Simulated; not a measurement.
# CuF2: further runs on the relaxed cell, part 4 of 4

This session takes CuF2 and sets out to repeat the electronic structure at other levels of theory.

DFT PBE+D3(BJ), scalar-relativistic, plane waves, PAW. Steps at another level of theory say so in their titles or inputs.

## Step 6: Level of theory: PBEsol

input.yaml

```yaml
crystal:
  lattice:
    - [3.3351924437, 0.0, 0.0282330002]
    - [0.0, 4.5692670086, 0.0]
    - [-2.760852326, 0.0, 4.611002079]
  atoms:
    - { symbol: Cu, position: [0.0, 0.0, 0.0], spin: 0.8 }
    - { symbol: Cu, position: [0.0, 0.5, 0.5], spin: 0.8 }
    - { symbol: F, position: [0.263077033, 0.3006634647, 0.2937017282], spin: 0.14 }
    - { symbol: F, position: [0.736922967, 0.8006634647, 0.2062982718], spin: 0.14 }
    - { symbol: F, position: [0.736922967, 0.6993365353, 0.7062982718], spin: 0.14 }
    - { symbol: F, position: [0.263077033, 0.1993365353, 0.7937017282], spin: 0.14 }
basis:
  ecutwfc: 420
kpoints:
  mp_grid: { grid: [12, 8, 8] }
  band_path:
    path:
      - [0.0, 0.0, 0.0]
      - [0.0, 0.5, 0.0]
      - [0.0, 0.5, 0.5]
      - [0.0, 0.0, 0.5]
      - [0.0, 0.0, 0.0]
      - [-0.5, 0.0, 0.5]
      - [-0.5, 0.5, 0.5]
      - [0.0, 0.5, 0.0]
      - [-0.5, 0.5, 0.0]
      - [-0.5, 0.0, 0.0]
      - [0.0, 0.0, 0.0]
    npoints: 14
hamiltonian:
  xc: pbesol
scf:
  occupations: { method: gaussian, width: 0.1 }
  n_extra_bands: 15
output:
  forces: true
  stress: true
  eigenvalues: true
  populations: true
  dos: { projected: true, de: 0.02, nscf_kmesh: { grid: [18, 12, 12] } }
  bader: true
magnetization:
  spin_polarized: true
```

On the command line:

```bash
$ dft run input.yaml --threads 2 --pin off --max-ram 5120MiB --backend cpu --events-out ev --progress --plain --runs-dir out
```

What it wrote:

```text
Warning: RAYON_NUM_THREADS=2 ignored (pool sized by the plan → 2); use --threads N
scf.n_extra_bands = 15 over 33 filled bands (N_el = 66.0): the run solves 48 bands
Engine: dft, aarch64-unknown-linux-gnu
Pseudopotentials: kind: paw
Pseudopotential: Cu, paw, valence charge 19, recommended cutoff 420 eV (normal), Cu.paw
Pseudopotential: F, paw, valence charge 7, recommended cutoff 420 eV (normal), F.paw
Functional definition: PBEsol
  exchange = pbesol_x
  correlation = pbesol_c
Crystal: 6 atoms, lattice volume = 70.625 Å³
Basis set: ecut = 420 eV, 1381 PW (Γ), exchange–correlation on 48×64×72 points (8 copies of the dense FFT grid, shifted against one another)
Bands: 48, of which v1, the nominal top of the filled ones, is band 33 counted from 1 (32 counted from 0)
Symmetry: 4 space group operations
Space group: P21/c (ITA 14), of the structure as read, at distance tolerance 4.1e-5 Å
Magnetic group: BNS 14.75 (UNI 82), of the structure as read, at distance tolerance 4.1e-5 Å
k-points: 250 of 768
Non-local potential: Cu, projectors of the file, l = 0: 3, l = 1: 2, l = 2: 3, l = 3: 1
Non-local potential: F, projectors of the file, l = 0: 2, l = 1: 2, l = 2: 1
PAW form: soft (Blöchl's): semilocal exchange-correlation on the pseudo side does not see the compensation charge
PAW frozen core: Cu, regenerated for the run's functional, and the local potential with it (the file was generated under x = pbe(κ = 0.804, μ = 0.2195149727645171), c = pbe(β = 0.06672455060314922))
PAW frozen core: F, regenerated for the run's functional, and the local potential with it (the file was generated under x = pbe(κ = 0.804, μ = 0.2195149727645171), c = pbe(β = 0.06672455060314922))
PAW one-centre angular grid: Cu, 590 points (default); XC on 64 Gauss nodes
PAW one-centre angular grid: F, 110 points (default); XC on 64 Gauss nodes
Initial density: superposition of atomic densities (chi_scale 0.1, normalization cell, long waves kept (reshape's long-wave potential 0.01 eV rms))
Starting moments: Σ|m| = 2.16 μB on 6 of 6 sites
Initial wavefunctions: pseudopotential atomic-orbital guess
Functional: x = pbesol(κ = 0.804, μ = 0.12345679012345678), c = pbesol(β = 0.046)
SCF iter   1: F=—  HF=-16384.900964 eV  |F-HF|=—  |Δ(HF+E_count)|=         —  Δρ=1.90e-1 (↑9.39e-2 ↓1.90e-1)  dr2=4.02e1  dr2_m=2.35e0  M=0.895 μB ∫|m|=0.930 μB  β_m=0.30  ethr=3.10e-3  ⟨swp⟩=5.6  Hψ=93354  notcnv=0  defer=922
preconditioner: auto → Kerker (q_TF=auto, 2.698 Å⁻¹)  [metal: Δε(μ)=0.004 eV  Ē_g=19.646 eV  σ=0.100 eV  W_gap=0.02  n_scr=22 (ndim 8)  ℏωp=31.2 eV  f_vac=0.132  D(μ)=6.56/eV (n_scr^D=76)]
spin=Collinear: Kerker preconditioning applied to the charge; magnetization (m = ρ↑ − ρ↓) channel mixes plain (no charge-response kernel on spin).
SCF iter   2: F=—  HF=-16376.968040 eV  |F-HF|=—  |Δ(HF+E_count)|=    7.93e0  Δρ=4.86e-2 (↑3.59e-2 ↓4.86e-2)  dr2=2.10e0  dr2_m=4.73e-1  M=0.783 μB ∫|m|=0.837 μB  β_m=0.30  ethr=3.10e-3  ⟨swp⟩=3.1  Hψ=50000  notcnv=0  defer=4589
SCF iter   3: F=—  HF=-16376.436547 eV  |F-HF|=—  |Δ(HF+E_count)|=   5.31e-1  Δρ=2.84e-2 (↑2.00e-2 ↓2.84e-2)  dr2=6.66e-1  dr2_m=1.42e-1  M=0.884 μB ∫|m|=0.930 μB  β_m=0.30  ethr=3.10e-3  ⟨swp⟩=2.1  Hψ=35429  notcnv=0  defer=4618
SCF iter   4: F=—  HF=-16376.616293 eV  |F-HF|=—  |Δ(HF+E_count)|=   1.80e-1  Δρ=1.70e-2 (↑1.01e-2 ↓1.70e-2)  dr2=1.83e-1  dr2_m=2.90e-2  M=1.172 μB ∫|m|=1.207 μB  β_m=0.30  ethr=1.01e-3  ⟨swp⟩=2.5  Hψ=40086  notcnv=0  defer=4592
SCF iter   5: F=—  HF=-16376.785250 eV  |F-HF|=—  |Δ(HF+E_count)|=   1.69e-1  Δρ=1.72e-2 (↑6.63e-3 ↓1.72e-2)  dr2=1.01e-1  dr2_m=6.11e-2  M=1.325 μB ∫|m|=1.358 μB  β_m=0.30  ethr=2.78e-4  ⟨swp⟩=2.0  Hψ=40734  notcnv=0  defer=4592
SCF iter   6: F=—  HF=-16376.821703 eV  |F-HF|=—  |Δ(HF+E_count)|=   3.65e-2  Δρ=1.48e-2 (↑8.26e-3 ↓1.48e-2)  dr2=3.71e-2  dr2_m=7.91e-2  M=1.438 μB ∫|m|=1.472 μB  β_m=0.30  ethr=1.52e-4  ⟨swp⟩=1.8  Hψ=21987  notcnv=0  defer=4592
SCF iter   7: F=—  HF=-16376.823955 eV  |F-HF|=—  |Δ(HF+E_count)|=   2.25e-3  Δρ=1.09e-2 (↑1.03e-2 ↓1.09e-2)  dr2=1.93e-3  dr2_m=7.25e-2  M=1.516 μB ∫|m|=1.551 μB  β_m=1.00  ethr=5.62e-5  ⟨swp⟩=2.2  Hψ=27760  notcnv=0  defer=4592
SCF iter   8: F=—  HF=-16376.829699 eV  |F-HF|=—  |Δ(HF+E_count)|=   5.74e-3  Δρ=5.22e-3 (↑5.22e-3 ↓3.93e-3)  dr2=1.19e-3  dr2_m=1.31e-2  M=1.635 μB ∫|m|=1.676 μB  β_m=1.00  ethr=2.93e-6  ⟨swp⟩=2.0  Hψ=36457  notcnv=0  defer=4592
SCF iter   9: F=—  HF=-16376.843074 eV  |F-HF|=—  |Δ(HF+E_count)|=   1.34e-2  Δρ=3.97e-3 (↑3.97e-3 ↓2.04e-3)  dr2=2.59e-3  dr2_m=5.46e-3  M=1.715 μB ∫|m|=1.760 μB  β_m=0.30  ethr=1.81e-6  ⟨swp⟩=2.0  Hψ=40387  notcnv=0  defer=4592
Mixer restart at iter 9: flushing history
spin-set hold released at iteration 9 (site moments contracting): the magnetisation degrees of freedom join the quasi-Newton model from the next iteration; the mixer history was flushed
SCF iter  10: F=—  HF=-16376.861335 eV  |F-HF|=—  |Δ(HF+E_count)|=   1.83e-2  Δρ=5.08e-3 (↑5.08e-3 ↓4.22e-3)  dr2=6.40e-4  dr2_m=1.37e-2  M=1.777 μB ∫|m|=1.824 μB  β_m=0.65  ethr=1.81e-6  ⟨swp⟩=2.0  Hψ=38061  notcnv=0  defer=4592
SCF iter  11: F=—  HF=-16376.885508 eV  |F-HF|=—  |Δ(HF+E_count)|=   2.42e-2  Δρ=6.11e-3 (↑5.79e-3 ↓6.11e-3)  dr2=1.03e-3  dr2_m=2.23e-2  M=1.879 μB ∫|m|=1.931 μB  β_m=0.37  ethr=9.70e-7  ⟨swp⟩=2.0  Hψ=36082  notcnv=0  defer=4592
SCF iter  12: F=—  HF=-16376.893756 eV  |F-HF|=—  |Δ(HF+E_count)|=   8.25e-3  Δρ=3.11e-3 (↑2.21e-3 ↓3.11e-3)  dr2=7.07e-4  dr2_m=4.50e-3  M=1.940 μB ∫|m|=1.999 μB  β_m=0.59  ethr=9.70e-7  ⟨swp⟩=2.0  Hψ=36052  notcnv=0  defer=4592
SCF iter  13: F=—  HF=-16376.900469 eV  |F-HF|=—  |Δ(HF+E_count)|=   6.71e-3  Δρ=2.59e-3 (↑2.17e-3 ↓2.59e-3)  dr2=2.94e-4  dr2_m=3.45e-3  M=1.996 μB ∫|m|=2.070 μB  β_m=0.55  ethr=9.70e-7  ⟨swp⟩=2.2  Hψ=36388  notcnv=0  defer=4592
SCF iter  14: F=—  HF=-16376.901207 eV  |F-HF|=—  |Δ(HF+E_count)|=   7.38e-4  Δρ=6.80e-4 (↑4.99e-4 ↓6.80e-4)  dr2=4.91e-5  dr2_m=1.98e-4  M=1.991 μB ∫|m|=2.062 μB  β_m=0.73  ethr=4.45e-7  ⟨swp⟩=2.0  Hψ=33531  notcnv=0  defer=4592
SCF iter  15: F=—  HF=-16376.901269 eV  |F-HF|=—  |Δ(HF+E_count)|=   6.22e-5  Δρ=1.24e-4 (↑1.08e-4 ↓1.24e-4)  dr2=7.10e-6  dr2_m=6.77e-6  M=1.990 μB ∫|m|=2.061 μB  β_m=0.87  ethr=7.44e-8  ⟨swp⟩=2.0  Hψ=34142  notcnv=0  defer=4592
SCF iter  16: F=—  HF=-16376.901283 eV  |F-HF|=—  |Δ(HF+E_count)|=   1.37e-5  Δρ=1.11e-4 (↑1.11e-4 ↓8.12e-5)  dr2=1.99e-6  dr2_m=5.20e-6  M=1.989 μB ∫|m|=2.060 μB  β_m=0.85  ethr=1.08e-8  ⟨swp⟩=2.4  Hψ=33483  notcnv=0  defer=4592
SCF iter  17: F=—  HF=-16376.901284 eV  |F-HF|=—  |Δ(HF+E_count)|=   8.66e-7  Δρ=2.33e-5 (↑2.33e-5 ↓2.14e-5)  dr2=2.28e-7  dr2_m=2.64e-7  M=1.989 μB ∫|m|=2.060 μB  β_m=0.86  ethr=3.01e-9  ⟨swp⟩=2.4  Hψ=30070  notcnv=0  defer=4592
SCF iter  18: F=—  HF=-16376.901284 eV  |F-HF|=—  |Δ(HF+E_count)|=   8.89e-8  Δρ=8.92e-6 (↑3.89e-6 ↓8.92e-6)  dr2=9.77e-8  dr2_m=1.52e-8  M=1.989 μB ∫|m|=2.060 μB  β_m=0.93  ethr=1.52e-10  ⟨swp⟩=9.8  Hψ=119051  notcnv=0
SCF iter  19: F=-16376.901284 eV  HF=-16376.901284 eV  |F-HF|=4.40e-9  |Δ(HF+E_count)|=   3.43e-8  Δρ=3.97e-6 (↑2.77e-6 ↓3.97e-6)  dr2=2.18e-8  dr2_m=1.48e-9  M=1.989 μB ∫|m|=2.060 μB  ethr=1.48e-10  ⟨swp⟩=3.4  Hψ=62567  notcnv=0
SCF 1 converged in 19 iterations: F = -16376.901284 eV  dr2 = 2.18e-8
NSCF: frozen V_eff on 141 k-points
NSCF: frozen V_eff on 770 k-points
SCF converged after 19 iterations
Magnetization: 1.9894 μB (33.9947 up, 32.0053 down)
Absolute magnetization: 2.0545 μB (∫|ρ↑−ρ↓|, with the PAW one-centre terms)
Spin contamination: 0.0019 ħ² per cell (⟨S²⟩ above its minimum at these occupations)
Per-site moments (μB) at R_I (Å): [(0.7198205729364727, 0.7983742760258368), (0.7198205729364735, 0.7983742760258368), (0.1330817479037075, 0.7983742760258368), (0.13308174790370758, 0.7983742760258369), (0.13308174790370772, 0.7983742760258369), (0.1330817479037078, 0.7983742760258368)]
Free energy (F): -16376.901284 eV
Harris-Foulkes:  -16376.901284 eV  (|F-HF|=4.40e-9)
Internal energy: -16376.895705 eV  (E = F + TS)
E sigma→0 (E₀):  -16376.898494 eV
Entropy (-TS):   -0.005579 eV (-0.930 meV/atom)
Fermi energy:    5.718972 eV
--- Per-component energies (eV) ---
  E_band       = -1211.420491
  E_kinetic    = 1409.110473
  E_local      = -12716.928540  (includes V_loc(G=0)·N_el)
  E_nonlocal   = 1084.267880
  E_hartree    = 5398.411853
  E_xc         = -485.003704
  E_vxc        = -626.420771  (∫ρ·V_xc dr)
  E_paw        = -4026.046948  (= ΣΔE_a)
  E_vpaw       = -1158.282664  (= ΣTr[D̂ρ^β])
  E_aug_tail   = 0.008940  (compensation charges beyond the density's cutoff)
  E_ewald      = -7041.297833
  E_core_change = 0.582175  (= ΣΔE_core)
  E_smearing   = -0.005579  (= −TS)
  E_closure    = 0.000000  (closes the sum)
  Σ components = -16376.901284   (vs F -16376.901284, Δ=0.00e0)
--- Forces (eV/Å), atoms counted from 1 ---
  atom   1  Cu     0.00000000     0.00000000     0.00000000
  atom   2  Cu     0.00000000     0.00000000     0.00000000
  atom   3  F     -0.07008597     0.00057645     0.00676168
  atom   4  F      0.07008597     0.00057645    -0.00676168
  atom   5  F      0.07008597    -0.00057645    -0.00676168
  atom   6  F     -0.07008597    -0.00057645     0.00676168
  max |Σ_I F_I| component: 8.67e-19 eV/Å
--- Stress (GPa, compression-positive) ---
       -4.044029       0.000000       0.509888
        0.000000      -3.346917      -0.000000
        0.509884      -0.000000      -3.401904
  P = ⅓ Tr σ = -3.5976 GPa (-35.976 kbar)
--- Band table (eV; the first three rows and the last of 500) ---
  k-point 0 ↑: bands = ["-106.4273", "-106.4272", "-64.2962", "-64.2955", "-64.2713", "-64.2702", "-63.2506", "-63.2506", "-17.3921", "-16.6568", "-16.6406", "-16.5820", "-1.5302", "-0.6488", "0.3209", "0.6164", "0.7067", "0.7476", "0.9476", "1.5039", "2.3811", "2.8151", "2.8189", "3.0245", "3.3391", "3.4439", "3.6592", "3.6905", "3.9474", "4.0247", "4.5474", "5.1537", "5.1603", "5.6951", "8.7354", "14.1666", "14.3864", "14.9226", "18.2814", "18.9208", "19.3685", "19.4416", "19.9520", "21.5373", "22.6167", "24.3582", "27.3191", "27.3550"]
  k-point 1 ↑: bands = ["-106.4273", "-106.4273", "-64.2962", "-64.2956", "-64.2712", "-64.2703", "-63.2506", "-63.2506", "-17.3674", "-16.6976", "-16.6368", "-16.5733", "-1.4498", "-0.6179", "0.3685", "0.5045", "0.7043", "0.8605", "0.8762", "1.4474", "2.2786", "2.6127", "2.7223", "3.0320", "3.5273", "3.5477", "3.7079", "3.7197", "3.9689", "4.0255", "4.5216", "5.1267", "5.1414", "5.6376", "8.9503", "13.9097", "14.2571", "15.2068", "18.4602", "18.6918", "19.2288", "19.6654", "20.1400", "21.7749", "22.5169", "24.4100", "26.8824", "26.9106"]
  k-point 2 ↑: bands = ["-106.4273", "-106.4273", "-64.2961", "-64.2956", "-64.2711", "-64.2704", "-63.2506", "-63.2506", "-17.2964", "-16.7918", "-16.6261", "-16.5698", "-1.2210", "-0.5342", "0.3310", "0.5402", "0.5579", "0.7715", "1.0356", "1.3382", "2.0315", "2.1950", "2.6442", "3.0027", "3.7325", "3.7518", "3.7817", "3.9045", "4.0260", "4.0726", "4.4529", "5.0580", "5.0897", "5.4676", "9.5296", "13.1120", "14.5104", "15.4362", "18.3907", "18.7145", "19.2153", "20.0377", "20.5966", "22.1949", "22.2593", "24.5383", "25.7529", "26.1920"]
  k-point 249 ↓: bands = ["-105.4843", "-105.4843", "-63.1682", "-63.1682", "-63.1604", "-63.1604", "-62.7444", "-62.7444", "-16.5518", "-16.5518", "-16.4780", "-16.4780", "-0.2983", "-0.2983", "0.4054", "0.4054", "0.8220", "0.8220", "1.4417", "1.4417", "2.1623", "2.1623", "2.7747", "2.7747", "4.1380", "4.1380", "4.4466", "4.4466", "4.8226", "4.8226", "4.9457", "4.9457", "6.5217", "6.5217", "14.1994", "14.1994", "14.8840", "14.8840", "18.3141", "18.3141", "18.8736", "18.8736", "20.2743", "20.2743", "21.4920", "21.4920", "25.6556", "25.6556"]
--- Löwdin populations: 6 sites ---
  site symbol       q [e]    m [muB]
     0     Cu     17.6951     0.6736
     1     Cu     17.6951     0.6736
     2      F      7.5846     0.1567
     3      F      7.5846     0.1567
     4      F      7.5846     0.1567
     5      F      7.5846     0.1567
  spilling = 0.004115 (of n_electrons = 66.000000)
--- Bader charges: 6 sites ---
  site symbol  charge [e]  shift [e]    m [muB]
     0     Cu      1.3261     0.0048     0.7268
     1     Cu      1.3261     0.0048     0.7268
     2      F     -0.6630     0.0024     0.1339
     3      F     -0.6631     0.0024     0.1339
     4      F     -0.6631     0.0024     0.1339
     5      F     -0.6630     0.0024     0.1339
  estimated error of the sums over rays = 2.6e-4 e
```

It took 3.5 min on 2 threads of Arm Neoverse V1, shared host; peak memory 2.1 GiB.

By site:

```csv
atom,moment in the atom's sphere (μB),Löwdin electrons,Bader charge (e),Bader volume (Å³)
Cu1,0.72,17.70,+1.33,9.7
Cu2,0.72,17.70,+1.33,9.7
F3,0.13,7.58,-0.66,12.8
F4,0.13,7.58,-0.66,12.8
F5,0.13,7.58,-0.66,12.8
F6,0.13,7.58,-0.66,12.8
```

The Löwdin counts miss 0.27 of the 66 electrons, which the atomic orbitals do not span, so they are no charges.

bands.tsv at the labelled points (eV, zero at the Fermi level; the bands nearest the Fermi level):

```
point  band 33 up  band 34 up  band 31 dn  band 32 dn  band 33 dn  band 34 dn  band 35 up  band 35 dn
    Γ       -0.56       -0.02       -0.70        0.06        0.31        1.27        3.02        3.14
    Z       -0.69       -0.69       -0.19       -0.19        0.59        0.59        5.59        5.74
    D       -0.53       -0.53       -0.30       -0.30        0.42        0.42        6.76        6.98
    B       -0.73       -0.73       -0.17       -0.17        0.56        0.56        5.54        5.69
    Γ       -0.56       -0.02       -0.70        0.06        0.31        1.27        3.02        3.14
    A       -1.12       -1.12       -0.49       -0.49        0.20        0.20        7.31        7.49
    E       -0.33       -0.33       -0.77       -0.77        0.80        0.80        8.27        8.48
    Z       -0.69       -0.69       -0.19       -0.19        0.59        0.59        5.59        5.74
   C2       -0.86       -0.86       -0.51       -0.51        0.48        0.48        7.79        7.95
   Y2       -0.48       -0.09       -0.83       -0.70        0.40        1.23        7.58        7.78
    Γ       -0.56       -0.02       -0.70        0.06        0.31        1.27        3.02        3.14
```

States per cell in windows of 1 eV, from dos.tsv and pdos.tsv (zero at the Fermi level):

```
from  to  total  Cu 3d  F 2p
  -7  -6   3.11   0.47  2.34
  -6  -5   5.46   1.03  4.25
  -5  -4   7.87   1.25  6.46
  -4  -3   5.60   0.85  4.70
  -3  -2   2.90   1.02  1.86
  -2  -1  11.51   9.77  1.58
  -1   0   5.50   4.00  1.36
   0   1   1.78   1.23  0.51
   1   2   0.22   0.14  0.08
   2   3   0.00   0.00  0.00
   3   4   0.11   0.00  0.01
   4   5   0.30   0.00  0.03
   5   6   0.53   0.01  0.07
```

Below -7 eV lie 24 or so more states.

## Step 7: The levels side by side

```csv
level,gap (eV),pressure (GPa),largest moment (μB),CPU time,against the first
PBE+D3(BJ),0.00,0.0,0.73,5.5 min,× 1
r2SCAN,0.63,-4.1,0.79,14 min,× 2.6
PBE+U+D3(BJ),1.64,0.2,0.77,7.4 min,× 1.4
PBEsol,0.00,-3.6,0.72,7 min,× 1.3
```

All at the geometry relaxed with the first.

## Step 8: What came out

What follows sums up all 4 parts.

| quantity | value |
| --- | --- |
| gap (r2SCAN) | 0.63 eV |
| Bader charges (r2SCAN) | Cu +1.43, F -0.71 e |
| gap over the zone (r2SCAN) | 0.62 eV, indirect |
| valence top, conduction bottom (fractional k) (r2SCAN) | (0.000, 0.000, 0.000), (0.276, 0.000, -0.125) |
| hole masses (r2SCAN) | 2.05 to 8.51 m0 along the directions sampled |
| electron masses (r2SCAN) | 1.64 to 2.83 m0 along the directions sampled |
| gap (PBE+U+D3(BJ)) | 1.64 eV |
| Bader charges (PBE+U+D3(BJ)) | Cu +1.39, F -0.69 e |
| gap (PBEsol) | none (metal) |
| states at the Fermi level (PBEsol) | 0.84 per eV per cell |
| Bader charges (PBEsol) | Cu +1.33, F -0.66 e |

In words: The gap runs from none (metal) with PBE+D3(BJ) to 1.64 eV with PBE+U+D3(BJ). The Hubbard U opens a gap that the plain functional misses. At this fixed cell r2SCAN gives -4.1 GPa, so it would relax to a smaller volume. r2SCAN cost 2.6 times the CPU time of PBE+D3(BJ) on a shared host. Other magnetic orders or occupations could lie lower; they were not searched in full.
